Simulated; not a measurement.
# ReOs (P-6m2): check of PAW against all-electron LAPW

How well does PAW follow the all-electron answer for ReOs (P-6m2)? A script is to give a check of PAW against all-electron LAPW; the system is ReOs (P-6m2).

Program: an electronic-structure code, driven from Python. The levels of theory stand in the script. These are calculated values, not measurements.

## 1. The structure

Symmetry: P-6m2, No. 187, hexagonal system. The conventional cell has a = 2.757 Å, b = 2.757 Å, c = 4.382 Å, α = 90.00°, β = 90.00°, γ = 120.00°. Around Re (site symmetry -6m2) lie 6 Os at 2.71 Å and 6 Re at 2.76 Å. Os (site symmetry -6m2) is surrounded by 6 Re at 2.71 Å and 6 Os at 2.76 Å.

The script holds or builds the structure itself.

## 2. The code

File paw_lapw.py:

```python
"""PAW against all-electron LAPW for ReOs."""

import dft
import numpy as np


def count_gap(report):
    # lowest empty less highest filled band, counting bands; zero where they overlap
    return max(report.get("gap_by_band_count_ev") or 0.0, 0.0)


def main() -> None:
    cell = (
        dft.Lattice.from_parameters(2.75733, 2.75733, 4.382428, alpha=90.0, beta=90.0, gamma=120.0)
        .atom("Re", [2 / 3, 1 / 3, 0.5])
        .atom("Os", [0.0, 0.0, 0.0])
    )

    base = (
        cell.calculation()
        .functional("pbesol")
        .kpoints(14, 14, 8)  # sampling of the Brillouin zone
        .occupations("fermi_dirac", width=0.15)
        .stress()  # positive in compression
        .forces()  # minus the gradient of the free energy
        .band_table()  # levels at the mesh points
    )
    variants = {
        "PAW": base.pseudopotentials("paw"),
        "LAPW": base.pseudopotentials("all_electron", lapw=True),
    }
    # totals differ by the cores that each treatment holds, so compare what does not depend on them
    rows = []
    for label, variant in variants.items():
        data = variant.run(threads=1, pin="off").report
        levels = np.array(data["eigenvalues_ev"][0]) - data["fermi_energy_ev"]
        print(label, "levels at the first k-point near E_F:", np.round(levels[np.abs(levels) < 5], 3))
        rows.append((label, data["n_electrons"], np.trace(data["stress_gpa"]) / 3, count_gap(data)))
    print("     treatment  electrons in bands           P GPa  gap by band count eV")
    for row in rows:
        print(f"{str(row[0]):>14s}  {row[1]:18.1f}  {row[2]:14.3f}  {row[3]:20.3f}")


if __name__ == "__main__":
    main()
```

## 3. The calls as engine input

The package turns the script's settings into the engine's input (first run):

```yaml
crystal:
  lattice:
    a: 2.75733
    b: 2.75733
    c: 4.382428
    alpha: 90.0
    beta: 90.0
    gamma: 120.0
  atoms:
    - { symbol: Re, position: [0.6666666666666666, 0.3333333333333333, 0.5] }
    - { symbol: Os, position: [0.0, 0.0, 0.0] }
kpoints:
  mp_grid:
    grid: [14, 14, 8]
hamiltonian:
  xc: pbesol
  pseudopotentials:
    kind: paw
scf:
  occupations:
    method: fermi_dirac
    width: 0.15
output:
  forces: true
  stress: true
  eigenvalues: true
```

## 4. Launch

The run is started by

```bash
> python paw_lapw.py
```

The program printed:

```text
DeckWarning: basis.ecutwfc = 420 eV, auto-derived from the records' recommended cutoffs: set by Re (normal level)
PAW levels at the first k-point near E_F: [-2.483 -2.483 -2.105 -1.264 -1.264 -0.81  -0.81   0.378  2.638  2.638]
LAPW levels at the first k-point near E_F: [-2.482 -2.482 -2.104 -1.265 -1.265 -0.81  -0.81   0.378  2.638  2.638]
     treatment  electrons in bands           P GPa  gap by band count eV
           PAW                31.0          -6.261                 0.000
          LAPW                91.0          -6.195                 0.000
```

(Warnings from the package without file and line.)

Wall time 5.4 min (1 thread of Arm Neoverse N1, shared host); peak memory 0.91 GiB.

## 5. Inputs of later runs

The engine's inputs for the other runs:

Run 2, against run 1:

```diff
@@ -18 +18,2 @@
-    kind: paw
+    kind: all_electron
+    lapw: {}
```

## 6. What each run gave

From the records of these 2 runs:

| run | potentials | energy (eV/atom) | pressure (GPa) | SCF cycles | CPU time (s) |
| --- | --- | --- | --- | --- | --- |
| 1 | paw | -10994.2572 | -6.26 | 6 | 8.9 |
| 2 | all_electron | -461657.4044 | -6.20 | 11 | 310 |

Energies are free energies F = E - TS of the smeared occupations. Totals hang on method, basis and potentials, so only like runs compare.

## 7. Results

| quantity | value |
| --- | --- |
| runs compared | 2 |
| difference in pressure | 0.07 GPa |

PAW gives -6.261 GPa and LAPW -6.195 GPa, 0.07 GPa apart. They took 8.9 and 313.2 s of processor time. Reading the output:
- A Fermi-Dirac width this large means warm electrons, whose thermal share enters the free energy.
- At these settings the cell as given stands under about -6 GPa, so it isn't at this functional's equilibrium volume.
- This cell is a computed structure, which may not be the phase found in nature.
- Pressure is positive in compression; the treatments may keep other shells as core, so totals and counts of electrons can differ. Spin-orbit coupling is left out, though heavy elements are present.
